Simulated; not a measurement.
# C: what a guessed cell relaxes into, part 2 of 3

The task: take a trial cell of C to zero force and stress.

DFT PBE, scalar-relativistic, plane waves, PAW. Earlier steps stand in the parts before.

## (3) A loose first relaxation

The input, input.yaml:

```yaml
crystal:
  lattice:
    - [3.01375024, 1.73998951, 1.19568618]
    - [-3.01375024, 1.73998951, 1.19568618]
    - [0.0, -3.47997903, 1.19568618]
  atoms:
    - { symbol: C, position: [0.714481, 0.714481, 0.714481] }
    - { symbol: C, position: [0.285519, 0.285519, 0.285519] }
    - { symbol: C, position: [0.02693, 0.72176701, 0.53005302] }
    - { symbol: C, position: [0.53005302, 0.02693, 0.72176701] }
    - { symbol: C, position: [0.72176701, 0.53005302, 0.02693] }
    - { symbol: C, position: [0.97307, 0.27823299, 0.46994698] }
    - { symbol: C, position: [0.46994698, 0.97307, 0.27823299] }
    - { symbol: C, position: [0.27823299, 0.46994698, 0.97307] }
basis:
  ecutwfc: 420
kpoints:
  mp_grid: { grid: [6, 6, 6] }
hamiltonian:
  xc: pbe
scf:
  occupations: { method: gaussian, width: 0.1 }
  lower_state_search: "off"
output:
  forces: true
  stress: true
  eigenvalues: true
relax:
  adjacent_minimum: "off"
  f_tol: 0.04
  max_steps: 70
  cell: { stress_tol: 0.4 }
```

Started as:

```
$ dft run input.yaml --threads 1 --pin off --max-ram 2560MiB --backend cpu --events-out ev --progress --plain --runs-dir out
```

What it wrote:

```text
Warning: RAYON_NUM_THREADS=1 ignored (pool sized by the plan → 1); use --threads N
Engine: dft, aarch64-unknown-linux-gnu
Pseudopotentials: kind: paw
Pseudopotential: C, paw, valence charge 4, recommended cutoff 420 eV (normal), C.paw
Functional definition: PBE
  parameter kappa = 0.804
  parameter beta = 0.06672455060314922
  exchange = pbe_x(kappa = kappa, mu = beta*pi^2/3)
  correlation = pbe_c(beta = beta)
Crystal: 8 atoms, lattice volume = 37.620 Å³
Basis set: ecut = 420 eV, 735 PW (Γ), exchange–correlation on 50×50×50 points (8 copies of the dense FFT grid, shifted against one another)
Bands: 24, of which v1, the nominal top of the filled ones, is band 16 counted from 1 (15 counted from 0)
Symmetry: 6 space group operations
Space group: R-3 (ITA 148), of the structure as read, at distance tolerance 3.4e-5 Å
k-points: 40 of 216
Non-local potential: C, projectors of the file, l = 0: 2, l = 1: 2, l = 2: 1
PAW form: soft (Blöchl's): semilocal exchange-correlation on the pseudo side does not see the compensation charge
PAW one-centre angular grid: C, 110 points (default); XC on 64 Gauss nodes
Initial density: superposition of atomic densities (neutral atoms: chi_scale 0, normalization atom), corrected by the library's trained network
Initial wavefunctions: pseudopotential atomic-orbital guess
Functional: x = pbe(κ = 0.804, μ = 0.2195149727645171), c = pbe(β = 0.06672455060314922)
SCF iter   1: F=—  HF=-1997.292060 eV  |F-HF|=—  |Δ(HF+E_count)|=         —  Δρ=1.39e-2  dr2=2.42e-2  ethr=1.77e-3  ⟨swp⟩=5.1  Hψ=4857  notcnv=0  defer=29
preconditioner: auto → none  [insulator: Δε(μ)=2.547 eV  Ē_g=17.409 eV  σ=0.100 eV  W_gap=1.00  n_scr=12 (ndim 8)  ℏωp=34.2 eV  f_vac=0.000  D(μ)=0.00/eV (n_scr^D=0)  ε∞_Penn≈4.9]
SCF iter   2: F=—  HF=-1997.288947 eV  |F-HF|=—  |Δ(HF+E_count)|=   3.11e-3  Δρ=6.47e-3  dr2=4.84e-3  ethr=7.57e-5  ⟨swp⟩=1.0  Hψ=1280  notcnv=0  defer=41
SCF iter   3: F=—  HF=-1997.289017 eV  |F-HF|=—  |Δ(HF+E_count)|=   6.98e-5  Δρ=7.75e-4  dr2=1.84e-4  ethr=1.51e-5  ⟨swp⟩=2.3  Hψ=1503  notcnv=0  defer=41
SCF iter   4: F=—  HF=-1997.288964 eV  |F-HF|=—  |Δ(HF+E_count)|=   5.28e-5  Δρ=2.04e-4  dr2=7.10e-6  ethr=5.74e-7  ⟨swp⟩=2.0  Hψ=1354  notcnv=0  defer=41
SCF iter   5: F=—  HF=-1997.288968 eV  |F-HF|=—  |Δ(HF+E_count)|=   3.74e-6  Δρ=7.91e-5  dr2=2.37e-6  ethr=2.22e-8  ⟨swp⟩=2.0  Hψ=1413  notcnv=0  defer=41
SCF iter   6: F=-1997.288967 eV  HF=-1997.288967 eV  |F-HF|=1.16e-9  |Δ(HF+E_count)|=   5.40e-7  Δρ=1.20e-5  dr2=2.77e-8  ethr=3.13e-10  ⟨swp⟩=8.2  Hψ=4682  notcnv=0
SCF 1 converged in 6 iterations: F = -1997.288967 eV  dr2 = 2.77e-8
relax step   1: F+E_penalty+E_count = -1997.28896699 eV  Δ(F+E_penalty+E_count) = +0.000e0 eV  max|allowed force component| = 2.772e0 eV/Å  Δτ_max = 0.0000 Å  P = +86.408 GPa  Ω = 37.620 Å³  (6 SCF iters, dr2 threshold 1.00e-7 eV, accepted)
Crystal: 8 atoms, lattice volume = 41.506 Å³
Basis set: ecut = 420 eV, 791 PW (Γ), exchange–correlation on 50×50×50 points (8 copies of the dense FFT grid, shifted against one another)
Initial density: handed on by an earlier stage of this run
Initial wavefunctions: those handed on with the density
iter 1 solved again at ethr=6.41e-4 eV; its pass at ethr=3.10e-3 eV (dr2=2.05e-1 eV) is discarded
SCF iter   1: F=—  HF=-1999.440117 eV  |F-HF|=—  |Δ(HF+E_count)|=         —  Δρ=3.04e-2  dr2=2.04e-1  ethr=6.41e-4  ⟨swp⟩=1.4  Hψ=6539  notcnv=0
preconditioner: auto → none  [insulator: Δε(μ)=2.926 eV  Ē_g=16.520 eV  σ=0.100 eV  W_gap=1.00  n_scr=12 (ndim 8)  ℏωp=32.6 eV  f_vac=0.000  D(μ)=0.00/eV (n_scr^D=0)  ε∞_Penn≈4.9]
SCF iter   2: F=—  HF=-1999.401927 eV  |F-HF|=—  |Δ(HF+E_count)|=   3.82e-2  Δρ=1.30e-2  dr2=3.30e-2  ethr=6.37e-4  ⟨swp⟩=3.0  Hψ=1727  notcnv=0
SCF iter   3: F=—  HF=-1999.400042 eV  |F-HF|=—  |Δ(HF+E_count)|=   1.89e-3  Δρ=2.10e-3  dr2=1.11e-3  ethr=1.03e-4  ⟨swp⟩=2.0  Hψ=1600  notcnv=0
SCF iter   4: F=—  HF=-1999.399907 eV  |F-HF|=—  |Δ(HF+E_count)|=   1.34e-4  Δρ=6.62e-4  dr2=9.34e-5  ethr=3.46e-6  ⟨swp⟩=2.1  Hψ=1413  notcnv=0
SCF iter   5: F=—  HF=-1999.399912 eV  |F-HF|=—  |Δ(HF+E_count)|=   5.03e-6  Δρ=2.38e-4  dr2=1.82e-5  ethr=2.92e-7  ⟨swp⟩=2.0  Hψ=1454  notcnv=0
SCF iter   6: F=-1999.399911 eV  HF=-1999.399911 eV  |F-HF|=3.38e-8  |Δ(HF+E_count)|=   1.42e-6  Δρ=4.01e-5  dr2=3.80e-7  ethr=2.50e-9  ⟨swp⟩=4.5  Hψ=4940  notcnv=0
SCF 2 converged in 6 iterations: F = -1999.399911 eV  dr2 = 3.80e-7
relax step   2: F+E_penalty+E_count = -1999.39991083 eV  Δ(F+E_penalty+E_count) = -2.111e0 eV  max|allowed force component| = 8.339e-1 eV/Å  Δτ_max = 0.0723 Å  P = +30.334 GPa  Ω = 41.506 Å³  energy of the carried Pulay correction = -2.346e-2 eV  (6 SCF iters, dr2 threshold 8.00e-7 eV, accepted)
Crystal: 8 atoms, lattice volume = 43.970 Å³
Basis set: ecut = 420 eV, 887 PW (Γ), exchange–correlation on 50×50×50 points (8 copies of the dense FFT grid, shifted against one another)
iter 1 solved again at ethr=1.81e-4 eV; its pass at ethr=3.10e-3 eV (dr2=5.80e-2 eV) is discarded
SCF iter   1: F=—  HF=-1999.796956 eV  |F-HF|=—  |Δ(HF+E_count)|=         —  Δρ=1.50e-2  dr2=5.76e-2  ethr=1.81e-4  ⟨swp⟩=1.1  Hψ=6016  notcnv=0
preconditioner: auto → none  [insulator: Δε(μ)=3.255 eV  Ē_g=15.939 eV  σ=0.100 eV  W_gap=1.00  n_scr=12 (ndim 8)  ℏωp=31.7 eV  f_vac=0.000  D(μ)=0.00/eV (n_scr^D=0)  ε∞_Penn≈5.0]
SCF iter   2: F=—  HF=-1999.784579 eV  |F-HF|=—  |Δ(HF+E_count)|=   1.24e-2  Δρ=6.32e-3  dr2=9.46e-3  ethr=1.80e-4  ⟨swp⟩=1.0  Hψ=960  notcnv=0
SCF iter   3: F=—  HF=-1999.783410 eV  |F-HF|=—  |Δ(HF+E_count)|=   1.17e-3  Δρ=9.67e-4  dr2=3.46e-4  ethr=2.96e-5  ⟨swp⟩=2.1  Hψ=1606  notcnv=0
SCF iter   4: F=—  HF=-1999.783351 eV  |F-HF|=—  |Δ(HF+E_count)|=   5.90e-5  Δρ=3.85e-4  dr2=3.21e-5  ethr=1.08e-6  ⟨swp⟩=2.0  Hψ=1405  notcnv=0
SCF iter   5: F=—  HF=-1999.783356 eV  |F-HF|=—  |Δ(HF+E_count)|=   5.19e-6  Δρ=9.46e-5  dr2=1.91e-6  ethr=1.00e-7  ⟨swp⟩=2.0  Hψ=1393  notcnv=0
SCF iter   6: F=-1999.783357 eV  HF=-1999.783357 eV  |F-HF|=1.64e-8  |Δ(HF+E_count)|=   7.75e-7  Δρ=1.40e-5  dr2=3.50e-8  ethr=2.50e-9  ⟨swp⟩=5.6  Hψ=4305  notcnv=0
SCF 3 converged in 6 iterations: F = -1999.783357 eV  dr2 = 3.50e-8
relax step   3: F+E_penalty+E_count = -1999.78335661 eV  Δ(F+E_penalty+E_count) = -3.834e-1 eV  max|allowed force component| = 4.494e-1 eV/Å  Δτ_max = 0.0314 Å  P = +6.247 GPa  Ω = 43.970 Å³  energy of the carried Pulay correction = -3.720e-2 eV  (6 SCF iters, dr2 threshold 8.00e-7 eV, accepted)
Crystal: 8 atoms, lattice volume = 44.752 Å³
Basis set: ecut = 420 eV, 911 PW (Γ), exchange–correlation on 50×50×50 points (8 copies of the dense FFT grid, shifted against one another)
iter 1 solved again at ethr=1.69e-5 eV; its pass at ethr=3.10e-3 eV (dr2=5.41e-3 eV) is discarded
SCF iter   1: F=—  HF=-1999.811739 eV  |F-HF|=—  |Δ(HF+E_count)|=         —  Δρ=4.33e-3  dr2=5.04e-3  ethr=1.69e-5  ⟨swp⟩=2.2  Hψ=5405  notcnv=0
preconditioner: auto → none  [insulator: Δε(μ)=3.393 eV  Ē_g=15.756 eV  σ=0.100 eV  W_gap=1.00  n_scr=12 (ndim 8)  ℏωp=31.4 eV  f_vac=0.000  D(μ)=0.00/eV (n_scr^D=0)  ε∞_Penn≈5.0]
SCF iter   2: F=—  HF=-1999.810464 eV  |F-HF|=—  |Δ(HF+E_count)|=   1.27e-3  Δρ=1.79e-3  dr2=8.18e-4  ethr=1.58e-5  ⟨swp⟩=1.0  Hψ=960  notcnv=0
SCF iter   3: F=—  HF=-1999.810315 eV  |F-HF|=—  |Δ(HF+E_count)|=   1.50e-4  Δρ=1.87e-4  dr2=8.16e-6  ethr=2.56e-6  ⟨swp⟩=2.1  Hψ=1591  notcnv=0
SCF iter   4: F=—  HF=-1999.810323 eV  |F-HF|=—  |Δ(HF+E_count)|=   8.02e-6  Δρ=8.23e-5  dr2=2.88e-6  ethr=2.50e-9  ⟨swp⟩=7.3  Hψ=4932  notcnv=0
SCF iter   5: F=-1999.810322 eV  HF=-1999.810322 eV  |F-HF|=5.73e-8  |Δ(HF+E_count)|=   4.09e-7  Δρ=2.29e-5  dr2=1.95e-7  ethr=2.50e-9  ⟨swp⟩=3.0  Hψ=3540  notcnv=0
SCF 4 converged in 5 iterations: F = -1999.810322 eV  dr2 = 1.95e-7
relax step   4: F+E_penalty+E_count = -1999.81032221 eV  Δ(F+E_penalty+E_count) = -2.697e-2 eV  max|allowed force component| = 1.328e-1 eV/Å  Δτ_max = 0.0078 Å  P = +0.285 GPa  Ω = 44.752 Å³  energy of the carried Pulay correction = -4.138e-2 eV  (5 SCF iters, dr2 threshold 8.00e-7 eV, accepted)
Crystal: 8 atoms, lattice volume = 44.834 Å³
iter 1 solved again at ethr=6.74e-7 eV; its pass at ethr=3.10e-3 eV (dr2=2.16e-4 eV) is discarded
SCF iter   1: F=—  HF=-1999.811119 eV  |F-HF|=—  |Δ(HF+E_count)|=         —  Δρ=9.59e-4  dr2=2.14e-4  ethr=6.74e-7  ⟨swp⟩=2.3  Hψ=5224  notcnv=0
preconditioner: auto → none  [insulator: Δε(μ)=3.441 eV  Ē_g=15.735 eV  σ=0.100 eV  W_gap=1.00  n_scr=12 (ndim 8)  ℏωp=31.4 eV  f_vac=0.000  D(μ)=0.00/eV (n_scr^D=0)  ε∞_Penn≈5.0]
SCF iter   2: F=—  HF=-1999.811066 eV  |F-HF|=—  |Δ(HF+E_count)|=   5.32e-5  Δρ=3.95e-4  dr2=3.06e-5  ethr=6.70e-7  ⟨swp⟩=2.6  Hψ=1528  notcnv=0
SCF iter   3: F=—  HF=-1999.811062 eV  |F-HF|=—  |Δ(HF+E_count)|=   3.46e-6  Δρ=1.28e-4  dr2=6.88e-6  ethr=9.55e-8  ⟨swp⟩=2.1  Hψ=1451  notcnv=0
SCF iter   4: F=-1999.811061 eV  HF=-1999.811061 eV  |F-HF|=1.06e-8  |Δ(HF+E_count)|=   1.56e-6  Δρ=3.20e-5  dr2=1.95e-7  ethr=2.50e-9  ⟨swp⟩=3.5  Hψ=4182  notcnv=0
SCF 5 converged in 4 iterations: F = -1999.811061 eV  dr2 = 1.95e-7
relax step   5: F+E_penalty+E_count = -1999.81106063 eV  Δ(F+E_penalty+E_count) = -7.384e-4 eV  max|allowed force component| = 1.229e-2 eV/Å  Δτ_max = 0.0025 Å  P = -0.014 GPa  Ω = 44.834 Å³  energy of the carried Pulay correction = -4.182e-2 eV  (4 SCF iters, dr2 threshold 8.00e-7 eV, accepted)
Basis set: ecut = 420 eV, 911 PW (Γ), exchange–correlation on 54×54×54 points (8 copies of the dense FFT grid, shifted against one another)
Initial wavefunctions: pseudopotential atomic-orbital guess (no wavefunctions were taken with the density)
iter 1 solved again at ethr=1.12e-6 eV; its pass at ethr=3.10e-3 eV (dr2=3.57e-4 eV) is discarded
SCF iter   1: F=—  HF=-1999.910541 eV  |F-HF|=—  |Δ(HF+E_count)|=         —  Δρ=2.20e-3  dr2=3.39e-4  ethr=1.12e-6  ⟨swp⟩=2.2  Hψ=6594  notcnv=0
preconditioner: auto → none  [insulator: Δε(μ)=3.440 eV  Ē_g=15.730 eV  σ=0.100 eV  W_gap=1.00  n_scr=12 (ndim 8)  ℏωp=31.4 eV  f_vac=0.000  D(μ)=0.00/eV (n_scr^D=0)  ε∞_Penn≈5.0]
SCF iter   2: F=—  HF=-1999.910854 eV  |F-HF|=—  |Δ(HF+E_count)|=   3.12e-4  Δρ=1.09e-3  dr2=7.29e-5  ethr=1.06e-6  ⟨swp⟩=2.0  Hψ=1504  notcnv=0
SCF iter   3: F=—  HF=-1999.910977 eV  |F-HF|=—  |Δ(HF+E_count)|=   1.23e-4  Δρ=7.92e-5  dr2=6.61e-7  ethr=2.28e-7  ⟨swp⟩=2.4  Hψ=1613  notcnv=0
SCF iter   4: F=—  HF=-1999.910977 eV  |F-HF|=—  |Δ(HF+E_count)|=   4.78e-7  Δρ=2.33e-5  dr2=2.96e-7  ethr=2.07e-9  ⟨swp⟩=2.0  Hψ=1532  notcnv=0
SCF iter   5: F=—  HF=-1999.910977 eV  |F-HF|=—  |Δ(HF+E_count)|=   8.05e-8  Δρ=4.86e-6  dr2=9.55e-9  ethr=9.26e-10  ⟨swp⟩=2.0  Hψ=1401  notcnv=0
SCF iter   6: F=-1999.910977 eV  HF=-1999.910977 eV  |F-HF|=3.98e-10  |Δ(HF+E_count)|=  8.58e-10  Δρ=1.51e-6  dr2=2.96e-10  ethr=1.60e-11  ⟨swp⟩=4.6  Hψ=3166  notcnv=0
SCF 6 converged in 6 iterations: F = -1999.910977 eV  dr2 = 2.96e-10
relax step   6: F+E_penalty+E_count = -1999.91097727 eV  Δ(F+E_penalty+E_count) = -9.992e-2 eV  max|allowed force component| = 2.057e-2 eV/Å  Δτ_max = 0.0000 Å  P = +2.827 GPa  Ω = 44.834 Å³  stress off target by 3.60e0 GPa  SCF on the basis re-selected at this cell (its energy is not comparable with the rows above)  (6 SCF iters)
basis re-selected at this cell: Δ(F+E_penalty+E_count) = -9.992e-2 eV, ΔP = +2.840 GPa vs the last step (what re-selecting the basis moved, of the pressure what is left beyond the Pulay correction that the steps carried, after the strain that the cell walked since its last selection, with what the two solves' SCF thresholds leave and, on support functions, any second-order correction that the steps lacked; it is no measure of the basis error at this ecutwfc). The dense FFT grid was sized anew with the basis: this SCF ran on 27×27×27 points, the steps before it on 25×25×25, so part of this shift can come from that change (see relax.cell in the input reference). This SCF's stress stands 3.60e0 GPa from its target on what of the cell is left free (relax.cell.stress_tol is 4.00e-1 GPa) and its largest allowed force component is 2.06e-2 eV/Å (relax.f_tol is 4.00e-2 eV/Å): not within both, so this SCF does not close the relaxation
Crystal: 8 atoms, lattice volume = 45.145 Å³
Basis set: ecut = 420 eV, 923 PW (Γ), exchange–correlation on 54×54×54 points (8 copies of the dense FFT grid, shifted against one another)
iter 1 solved again at ethr=2.65e-6 eV; its pass at ethr=3.10e-3 eV (dr2=8.49e-4 eV) is discarded
SCF iter   1: F=—  HF=-1999.912348 eV  |F-HF|=—  |Δ(HF+E_count)|=         —  Δρ=1.53e-3  dr2=7.69e-4  ethr=2.65e-6  ⟨swp⟩=2.1  Hψ=5206  notcnv=0
preconditioner: auto → none  [insulator: Δε(μ)=3.433 eV  Ē_g=15.657 eV  σ=0.100 eV  W_gap=1.00  n_scr=12 (ndim 8)  ℏωp=31.3 eV  f_vac=0.000  D(μ)=0.00/eV (n_scr^D=0)  ε∞_Penn≈5.0]
SCF iter   2: F=—  HF=-1999.912142 eV  |F-HF|=—  |Δ(HF+E_count)|=   2.06e-4  Δρ=6.16e-4  dr2=1.13e-4  ethr=2.40e-6  ⟨swp⟩=2.0  Hψ=1447  notcnv=0
SCF iter   3: F=—  HF=-1999.912122 eV  |F-HF|=—  |Δ(HF+E_count)|=   1.99e-5  Δρ=1.12e-4  dr2=5.85e-6  ethr=3.52e-7  ⟨swp⟩=2.3  Hψ=1608  notcnv=0
SCF iter   4: F=-1999.912121 eV  HF=-1999.912121 eV  |F-HF|=1.46e-7  |Δ(HF+E_count)|=   1.23e-6  Δρ=4.10e-5  dr2=4.75e-7  ethr=2.50e-9  ⟨swp⟩=7.0  Hψ=4679  notcnv=0
SCF 7 converged in 4 iterations: F = -1999.912121 eV  dr2 = 4.75e-7
relax step   7: F+E_penalty+E_count = -1999.91212073 eV  Δ(F+E_penalty+E_count) = -1.143e-3 eV  max|allowed force component| = 1.379e-2 eV/Å  Δτ_max = 0.0017 Å  P = +0.282 GPa  Ω = 45.145 Å³  energy of the carried Pulay correction = -1.951e-3 eV  (4 SCF iters, dr2 threshold 8.00e-7 eV, accepted)
iter 1 solved again at ethr=9.48e-8 eV; its pass at ethr=3.10e-3 eV (dr2=3.03e-5 eV) is discarded
SCF iter   1: F=—  HF=-1999.914076 eV  |F-HF|=—  |Δ(HF+E_count)|=         —  Δρ=7.75e-5  dr2=8.10e-7  ethr=9.48e-8  ⟨swp⟩=3.0  Hψ=7025  notcnv=0
preconditioner: auto → none  [insulator: Δε(μ)=3.438 eV  Ē_g=15.657 eV  σ=0.100 eV  W_gap=1.00  n_scr=12 (ndim 8)  ℏωp=31.3 eV  f_vac=0.000  D(μ)=0.00/eV (n_scr^D=0)  ε∞_Penn≈5.0]
SCF iter   2: F=—  HF=-1999.914069 eV  |F-HF|=—  |Δ(HF+E_count)|=   7.69e-6  Δρ=3.75e-5  dr2=1.68e-7  ethr=2.53e-9  ⟨swp⟩=2.1  Hψ=1410  notcnv=0
SCF iter   3: F=—  HF=-1999.914069 eV  |F-HF|=—  |Δ(HF+E_count)|=   7.36e-8  Δρ=1.73e-5  dr2=3.80e-8  ethr=5.25e-10  ⟨swp⟩=2.1  Hψ=1394  notcnv=0
SCF iter   4: F=-1999.914069 eV  HF=-1999.914069 eV  |F-HF|=1.83e-10  |Δ(HF+E_count)|=   2.34e-8  Δρ=1.67e-6  dr2=4.84e-10  ethr=1.60e-11  ⟨swp⟩=3.8  Hψ=3950  notcnv=0
SCF 8 converged in 4 iterations: F = -1999.914069 eV  dr2 = 4.84e-10
relax step   8: F+E_penalty+E_count = -1999.91406878 eV  Δ(F+E_penalty+E_count) = -1.948e-3 eV  max|allowed force component| = 1.407e-2 eV/Å  Δτ_max = 0.0000 Å  P = +0.307 GPa  Ω = 45.145 Å³  stress off target by 3.20e-1 GPa  SCF on the basis re-selected at this cell (its energy is not comparable with the rows above)  (4 SCF iters)
basis re-selected at this cell: Δ(F+E_penalty+E_count) = -1.948e-3 eV, ΔP = +0.025 GPa vs the last step (what re-selecting the basis moved, of the pressure what is left beyond the Pulay correction that the steps carried, after the strain that the cell walked since its last selection, with what the two solves' SCF thresholds leave and, on support functions, any second-order correction that the steps lacked; it is no measure of the basis error at this ecutwfc). This SCF's stress stands 3.20e-1 GPa from its target on what of the cell is left free (relax.cell.stress_tol is 4.00e-1 GPa) and its largest allowed force component is 1.41e-2 eV/Å (relax.f_tol is 4.00e-2 eV/Å): within both
SCF converged after 4 iterations
Free energy (F): -1999.914069 eV
Harris-Foulkes:  -1999.914069 eV  (|F-HF|=1.83e-10)
Internal energy: -1999.914069 eV  (E = F + TS)
E sigma→0 (E₀):  -1999.914069 eV
Fermi energy:    14.505706 eV
--- Per-component energies (eV) ---
  E_band       = 150.086324
  E_kinetic    = 727.133253
  E_local      = -462.511456  (includes V_loc(G=0)·N_el)
  E_nonlocal   = 213.247746
  E_hartree    = 102.032587
  E_xc         = -387.312407
  E_vxc        = -480.825286  (∫ρ·V_xc dr)
  E_paw        = -791.975994  (= ΣΔE_a)
  E_vpaw       = -51.023481  (= ΣTr[D̂ρ^β])
  E_aug_tail   = 0.000075  (compensation charges beyond the density's cutoff)
  E_ewald      = -1400.527873
  E_smearing   = -0.000000  (= −TS)
  E_closure    = -0.000000  (closes the sum)
  Σ components = -1999.914069   (vs F -1999.914069, Δ=0.00e0)
--- Forces (eV/Å), atoms counted from 1 ---
  atom   1  C      0.00000000     0.00000000    -0.00619819
  atom   2  C     -0.00000000    -0.00000000     0.00619819
  atom   3  C     -0.01407300     0.00238761     0.00791087
  atom   4  C      0.00496877    -0.01338138     0.00791087
  atom   5  C      0.00910423     0.01099377     0.00791087
  atom   6  C      0.01407300    -0.00238761    -0.00791087
  atom   7  C     -0.00496877     0.01338138    -0.00791087
  atom   8  C     -0.00910423    -0.01099377    -0.00791087
  max |Σ_I F_I| component: 3.82e-17 eV/Å
--- Stress (GPa, compression-positive) ---
        0.300024      -0.000002      -0.000000
        0.000002       0.300024      -0.000000
        0.000000      -0.000000       0.319925
  P = ⅓ Tr σ = 0.3067 GPa (3.067 kbar)
--- Band table (eV; the first three rows and the last of 40) ---
  k-point 0: bands = ["-8.4195", "0.8391", "0.8391", "1.9699", "2.2504", "2.2504", "2.3411", "3.5143", "5.2297", "5.2297", "6.0522", "6.7750", "6.7750", "10.9938", "11.0654", "11.0654", "19.1641", "20.4296", "20.4296", "22.1352", "22.1352", "22.7486", "23.0807", "23.2444"]
  k-point 1: bands = ["-8.1206", "-0.8903", "0.3176", "1.3761", "1.8792", "2.2199", "3.4023", "4.1597", "4.8220", "5.8251", "7.1964", "7.6428", "8.5374", "10.1580", "10.3170", "11.1617", "19.3572", "19.7700", "20.7566", "21.0164", "21.5295", "22.2017", "22.9859", "23.6730"]
  k-point 2: bands = ["-7.2755", "-3.1536", "-0.3236", "0.8810", "1.1791", "1.5490", "4.2223", "4.9463", "6.5797", "7.3772", "7.9108", "8.8132", "9.3595", "9.5969", "10.6069", "11.4022", "17.2351", "18.8684", "19.9014", "20.3231", "20.9935", "21.7990", "22.6201", "22.9186"]
  k-point 39: bands = ["-3.9381", "-3.8623", "-3.8623", "-0.9614", "-0.3072", "-0.3072", "6.6453", "7.4240", "7.8011", "7.8011", "8.5012", "8.5012", "10.3283", "10.5539", "12.7871", "12.7871", "17.8883", "19.7247", "20.2409", "20.2409", "20.9404", "20.9552", "20.9552", "21.3342"]
--- Relaxed structure (6 steps of the walk, 6 accepted, 2 SCFs on fresh bases) ---
  F+E_penalty+E_count = -1999.91406878 eV   max|allowed force component| = 1.407e-2 eV/Å   (the final SCF, on the basis selected at the relaxed cell)
  cell:  # Å, volume = 45.1451 Å³
    - [3.1777059553799805, 1.8346493869451386, 1.290602079732023]
    - [-3.1777059553799805, 1.8346493869451386, 1.2906020797320232]
    - [-1.2966604905446435e-17, -3.6692987792871867, 1.2906020720600715]
  atoms:
    - { symbol: C, position: [0.698798307017722, 0.698798307017722, 0.6987983070177222] }
    - { symbol: C, position: [0.3012016929822781, 0.3012016929822781, 0.30120169298227817] }
    - { symbol: C, position: [-0.0006122136334301698, 0.6897695732914383, 0.4994528364333351] }
    - { symbol: C, position: [0.4994528364333348, -0.0006122136334302808, 0.6897695732914384] }
    - { symbol: C, position: [0.6897695732914384, 0.49945283643333505, -0.0006122136334301143] }
    - { symbol: C, position: [1.0006122136334301, 0.3102304267085617, 0.5005471635666651] }
    - { symbol: C, position: [0.5005471635666652, 1.0006122136334303, 0.3102304267085616] }
    - { symbol: C, position: [0.3102304267085615, 0.500547163566665, 1.0006122136334303] }
```

Wall time 33 s (1 thread of Arm Neoverse N1, shared host); peak memory 0.32 GiB.

The steps of the relaxation:

| step | E - E(step 1) (eV/cell) | largest force component (eV/Å) | pressure (GPa) | volume (Å³) |
| --- | --- | --- | --- | --- |
| 1 | 0.0000 | 2.7718 | 86.41 | 37.62 |
| 2 | -2.1109 | 0.8339 | 30.33 | 41.51 |
| 3 | -2.4944 | 0.4494 | 6.25 | 43.97 |
| 4 | -2.5214 | 0.1328 | 0.28 | 44.75 |
| 5 | -2.5221 | 0.0123 | -0.01 | 44.83 |
| 6 | -2.6220 | 0.0206 | 2.83 | 44.83 |
| 7 | -2.6232 | 0.0138 | 0.28 | 45.15 |
| 8 | -2.6251 | 0.0141 | 0.31 | 45.15 |

Step 1 is the start. Steps 6, 8 each repeat the geometry before them on a plane-wave basis chosen anew, so the energy can jump there without any move.

Lengths and angles in the start's conventional setting:

|  | before | after | change |
| --- | --- | --- | --- |
| a (Å) | 6.028 | 6.355 | +5.4 % |
| b (Å) | 6.028 | 6.355 | +5.4 % |
| c (Å) | 3.587 | 3.872 | +7.9 % |
| volume (Å³/atom) | 4.70 | 5.64 | +20.0 % |
| shortest distance (Å) | 1.501 | 1.479 | -1.5 % |
| space group (0.01 Å) | R-3 | R-3 | same |

The run keeps the 6 symmetry operations of the start, so it could not have lowered the symmetry.

[end of part 2 of 3]
